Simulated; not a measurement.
# Li3Sb: stress in a strained cell

Aim: deform Li3Sb (equal xx and yy strain of +1 %) and compute stress, forces and field gradients with LAPW, PAW and all-electron datasets made for the crystal.

Program: an electronic-structure code. Level of theory: DFT LDA, scalar-relativistic. These are calculated values, not measurements.

### 1 Starting point

It takes space group Fm-3m (No. 225, cubic). Conventional cell: a = 6.559 Å, b = 6.559 Å, c = 6.559 Å, α = 90.00°, β = 90.00°, γ = 90.00°. Around Li (site symmetry m-3m) lie 8 Li at 2.84 Å. Around Li (site symmetry -43m) lie 4 Li at 2.84 Å and 4 Sb at 2.84 Å. Sb (site symmetry m-3m) has 8 Li at 2.84 Å in its first shell of neighbours.

Structure file:

```cif
data_structure
_symmetry_space_group_name_H-M 'P 1'
_symmetry_Int_Tables_number 1
_cell_length_a 4.6379
_cell_length_b 4.6379
_cell_length_c 4.6379
_cell_angle_alpha 60.000
_cell_angle_beta 60.000
_cell_angle_gamma 60.000
_cell_volume 70.54
loop_
_atom_site_label
_atom_site_type_symbol
_atom_site_fract_x
_atom_site_fract_y
_atom_site_fract_z
_atom_site_occupancy
Li1 Li 0.50000 0.50000 0.50000 1
Li2 Li 0.25000 0.25000 0.25000 1
Li3 Li 0.75000 0.75000 0.75000 1
Sb1 Sb 0.00000 0.00000 0.00000 1
```

Atoms are numbered in the order of the input: Li1, Li2, Li3, Sb4.

### 2 After the deformation

Space group Fm-3m before, I4/mmm after.

### 3 All-electron LAPW

File input.yaml:

```yaml
crystal:
  lattice:
    - [0.0, 3.312295, 3.2795]
    - [3.312295, 0.0, 3.2795]
    - [3.312295, 3.312295, 0.0]
  atoms:
    - { symbol: Li, position: [0.5, 0.5, 0.5] }
    - { symbol: Li, position: [0.25, 0.25, 0.25] }
    - { symbol: Li, position: [0.75, 0.75, 0.75] }
    - { symbol: Sb, position: [0.0, 0.0, 0.0] }
kpoints:
  mp_grid: { grid: [11, 11, 11] }
  band_path:
    path:
      - [0.0, 0.0, 0.0]
      - [0.0, 0.5, 0.5]
      - [0.25, 0.75, 0.5]
      - [0.0, 0.5, 0.0]
      - [0.0, 0.0, 0.0]
      - [0.5, 0.5, 0.0]
      - [0.3775125, 0.6224875, 0.0]
      - [-0.3775125, 0.3775125, 0.0]
      - [0.0, 0.0, 0.0]
    npoints: 5
scf:
  occupations: { method: fermi_dirac, width: 0.08 }
hamiltonian:
  xc: lda
  pseudopotentials: { kind: all_electron, lapw: { basis_error: 0.0005 } }
output:
  forces: true
  stress: true
  eigenvalues: true
```

Command:

```
> dft run input.yaml --threads 1 --pin off --max-ram 4096MiB --backend cpu --events-out ev --progress --plain --runs-dir out
```

The log of the run, shortened:

```text
LAPW: plane waves up to 6.576 Å⁻¹, error target 5.0e-4 eV per atom; small_component_spin mean_spin; Li in spheres of 1.162 Å, 3 of its electrons in bands, Dirac shells []; Sb in spheres of 1.697 Å, 23 of its electrons in bands, Dirac shells []
[...]
Pseudopotentials: kind: all_electron
Pseudopotential: Li, LAPW, valence charge 3, Koelling and Harmon's equation, gaussian nucleus
Pseudopotential: Sb, LAPW, valence charge 23, Koelling and Harmon's equation, gaussian nucleus
Functional definition: SPW92
[...]
Crystal: 4 atoms, lattice volume = 71.961 Å³
Basis set: ecut = 164.75837957657575 eV, 331 PW (Γ), exchange–correlation at level 2
Bands: 20, of which v1, the nominal top of the filled ones, is band 16 counted from 1 (15 counted from 0)
Symmetry: 16 space group operations
Space group: I4/mmm (ITA 139), of the structure as read, at distance tolerance 4.2e-5 Å
k-points: 126 of 1331
[...]
SCF iter   1: F=—  HF=-176827.457537 eV  |F-HF|=—  |Δ(HF+E_count)|=         —  Δρ=1.13e-2  dr2=2.50e-1  ethr=7.81e-4  ⟨swp⟩=2.4  Hψ=16804  notcnv=0
[...]
SCF iter   6: F=-176827.364004 eV  HF=-176827.364004 eV  |F-HF|=1.50e-8  |Δ(HF+E_count)|=   2.44e-7  Δρ=7.45e-6  dr2=4.52e-8  ethr=9.78e-9  ⟨swp⟩=2.0  Hψ=7067  notcnv=0
[...]
NSCF: frozen V_eff on 41 k-points
SCF converged after 6 iterations
Free energy (F): -176827.364004 eV
[...]
E sigma→0 (E₀):  -176827.363889 eV
Entropy (-TS):   -0.000229 eV (-0.057 meV/atom)
Fermi energy:    6.556132 eV
[...]
--- Forces (eV/Å), atoms counted from 1 ---
  atom   1  Li     0.00000000     0.00000000     0.00000000
  atom   2  Li     0.00000000    -0.00000000     0.00000000
  atom   3  Li     0.00000000    -0.00000000     0.00000000
  atom   4  Sb    -0.00000000     0.00000000     0.00000000
[...]
--- Stress (GPa, compression-positive) ---
       -3.150986       0.000000       0.000000
        0.000000      -3.150986       0.000000
        0.000000       0.000000      -2.976011
  P = ⅓ Tr σ = -3.0927 GPa (-30.927 kbar)
--- Band table (eV; the first three rows and the last of 126) ---
  k-point 0: bands = ["-136.4279", "-89.5508", "-89.5508", "-89.5499", "-39.8777", "-39.0046", "-38.9958", "-21.6037", "-21.6027", "-21.6027", "-21.5926", "-21.5918", "-3.1282", "6.1210", "6.1314", "6.1314", "8.2200", "9.0982", "9.1201", "9.1201"]
[...]
```

It took 25 s on 1 thread of Arm Neoverse V2, shared host; peak memory 0.49 GiB.


### 4 PAW on the default files

File input.yaml:

```yaml
crystal:
  lattice:
    - [0.0, 3.312295, 3.2795]
    - [3.312295, 0.0, 3.2795]
    - [3.312295, 3.312295, 0.0]
  atoms:
    - { symbol: Li, position: [0.5, 0.5, 0.5] }
    - { symbol: Li, position: [0.25, 0.25, 0.25] }
    - { symbol: Li, position: [0.75, 0.75, 0.75] }
    - { symbol: Sb, position: [0.0, 0.0, 0.0] }
kpoints:
  mp_grid: { grid: [11, 11, 11] }
scf:
  occupations: { method: fermi_dirac, width: 0.08 }
hamiltonian:
  xc: lda
  pseudopotentials: { kind: paw }
output:
  forces: true
  stress: true
  eigenvalues: true
  efg: { contact_densities: true }
```

Command:

```
> dft run input.yaml --threads 1 --pin off --max-ram 4096MiB --backend cpu --events-out ev --progress --plain --runs-dir out
```

The log of the run, shortened:

```text
Sb: output.efg is read without spin–orbit coupling, which moves field gradients at and beside such atoms by some per cent and up to a factor of two; PAW files take it under magnetization.noncollinear and magnetization.spin_orbit
[...]
Pseudopotentials: kind: paw
Pseudopotential: Li, paw, valence charge 3, recommended cutoff 420 eV (normal)
Pseudopotential: Sb, paw, valence charge 15, recommended cutoff 420 eV (normal)
[... 1 set-up line as earlier in the session ...]
[...]
Crystal: 4 atoms, lattice volume = 71.961 Å³
Basis set: ecut = 420 eV, 1411 PW (Γ)
Bands: 16, of which v1, the nominal top of the filled ones, is band 12 counted from 1 (11 counted from 0)
[... 2 set-up lines as earlier in the session ...]
k-points: 126 of 1331
[...]
  P = ⅓ Tr σ = -3.1125 GPa (-31.125 kbar)
--- PAW observables at the nuclei: V_zz in 10²¹ V/m², potentials from the cell's mean, atoms counted from 1 ---
  atom   1  Li V_zz =    -0.010616   η = 0.0000   by run symmetry: allowed
            electrostatic potential = -164.761499 V   contact ρ = 91.284376 e/Å³
  atom   2  Li V_zz =    +0.001057   η = 0.0000   by run symmetry: allowed
            electrostatic potential = -165.747661 V   contact ρ = 91.370368 e/Å³
  atom   3  Li V_zz =    +0.001057   η = 0.0000   by run symmetry: allowed
            electrostatic potential = -165.747661 V   contact ρ = 91.370368 e/Å³
  atom   4  Sb V_zz =    -0.357145   η = 0.0000   by run symmetry: allowed
            electrostatic potential = -8404.640890 V   contact ρ = 1344707.760420 e/Å³
--- Band table (eV; the first three rows and the last of 126) ---
  k-point 0: bands = ["-40.8639", "-39.9921", "-39.9833", "-22.6445", "-22.6435", "-22.6435", "-22.6334", "-22.6324", "-4.1460", "5.1035", "5.1139", "5.1139", "7.2010", "8.0789", "8.1008", "8.1008"]
[...]
```

Run time: 8.6 s. Hardware: 1 thread of Arm Neoverse V2, shared host; peak memory 0.43 GiB.

This run gives: pressure -3.11 GPa; gap on the k mesh 0.73 eV (an odd mesh misses the zone boundary); Vzz Li1 -0.01 (η = 0.00), Li2 0 (by symmetry or below 0.004), Sb4 -0.36 (η = 0.00) (10²¹ V/m²).

### 5 All-electron PAW on datasets made for the crystal

Changes to input.yaml since step 4:

```diff
@@ -16,3 +16,3 @@
   xc: lda
-  pseudopotentials: { kind: paw }
+  pseudopotentials: { kind: all_electron, datasets: crystal }
 output:
```

Command:

```
> dft run input.yaml --threads 1 --pin off --max-ram 4096MiB --backend cpu --events-out ev --progress --plain --runs-dir out
```

The log of the run, shortened:

```text
[...]
Sb: output.efg is read without spin–orbit coupling, which moves field gradients at and beside such atoms by some per cent and up to a factor of two; PAW files take it under magnetization.noncollinear and magnetization.spin_orbit
[...]
[... 1 set-up line as earlier in the session ...]
Pseudopotential: Li, paw, valence charge 3, recommended cutoff 140 eV (normal), Koelling and Harmon's equation, gaussian nucleus
Pseudopotential: Sb, paw, valence charge 15, recommended cutoff 140 eV (normal), Koelling and Harmon's equation, gaussian nucleus
[... 1 set-up line as earlier in the session ...]
[...]
Crystal: 4 atoms, lattice volume = 71.961 Å³
Basis set: ecut = 140 eV, 283 PW (Γ)
Bands: 8, of which v1, the nominal top of the filled ones, is band 4 counted from 1 (3 counted from 0)
[... 2 set-up lines as earlier in the session ...]
[...]
        0.000000      -3.153187      -0.000000
        0.000000       0.000000      -2.978192
  P = ⅓ Tr σ = -3.0949 GPa (-30.949 kbar)
  It holds what live shells' own plane waves past their cutoff add
--- PAW observables at the nuclei: V_zz in 10²¹ V/m², potentials from the cell's mean, atoms counted from 1 ---
  atom   1  Li V_zz =    -0.009042   η = 0.0000   by run symmetry: allowed
            electrostatic potential = -164.412562 V   contact ρ = 91.290710 e/Å³
  atom   2  Li V_zz =    +0.001271   η = 0.0000   by run symmetry: allowed
            electrostatic potential = -165.401481 V   contact ρ = 91.376992 e/Å³
  atom   3  Li V_zz =    +0.001271   η = 0.0000   by run symmetry: allowed
            electrostatic potential = -165.401481 V   contact ρ = 91.376992 e/Å³
  atom   4  Sb V_zz =    -0.358941   η = 0.0000   by run symmetry: allowed
            electrostatic potential = -8400.552559 V   contact ρ = 1344559.858313 e/Å³
--- Band table (eV; the first three rows and the last of 126) ---
  k-point 0: bands = ["-3.1281", "6.1210", "6.1314", "6.1314", "8.2201", "9.0982"]
[...]
```

Wall time 10 s (1 thread of Arm Neoverse V2, shared host); peak memory 0.56 GiB.

In short: pressure -3.09 GPa; gap on the k mesh 0.73 eV (an odd mesh misses the zone boundary); Vzz Li1 -0.01 (η = 0.00), Li2 0 (by symmetry or below 0.004), Sb4 -0.36 (η = 0.00) (10²¹ V/m²).

### 6 Side by side

Stress (GPa, compression positive):

```
          method     xx     yy     zz    yz    xz    xy
            LAPW  -3.15  -3.15  -2.98  0.00  0.00  0.00
             PAW  -3.17  -3.17  -3.00  0.00  0.00  0.00
crystal datasets  -3.15  -3.15  -2.98  0.00  0.00  0.00
```

| method | pressure (GPa) | gap on the k mesh (eV) | Vzz Li1 (10²¹ V/m²) | Vzz Sb4 (10²¹ V/m²) | SCF cycles, by the record's count |
| --- | --- | --- | --- | --- | --- |
| LAPW | -3.09 | 0.73 | – | – | 6 |
| PAW | -3.11 | 0.73 | -0.01 | -0.36 | 6 |
| crystal datasets | -3.09 | 0.73 | -0.01 | -0.36 | 7 |

### 7 Outcome

| quantity | value |
| --- | --- |
| pressure | LAPW -3.09, PAW -3.11, crystal datasets -3.09 GPa |
| largest shear or deviatoric stress (LAPW) | 0.12 GPa |

The largest part of the stress beyond the pressure is 0.12 GPa in size, in the zz component; the atoms are carried along and not relaxed. No run of the undeformed cell stands beside it, so pressure and stress hold what the given cell had before the change, as far as its symmetry allows. PAW: stress within 0.02 GPa of LAPW. Crystal datasets: stress within 0.01 GPa of LAPW. Spin-orbit coupling is left out, though the cell holds Sb; in elements this heavy it can shift bands and gaps by tenths of an eV.
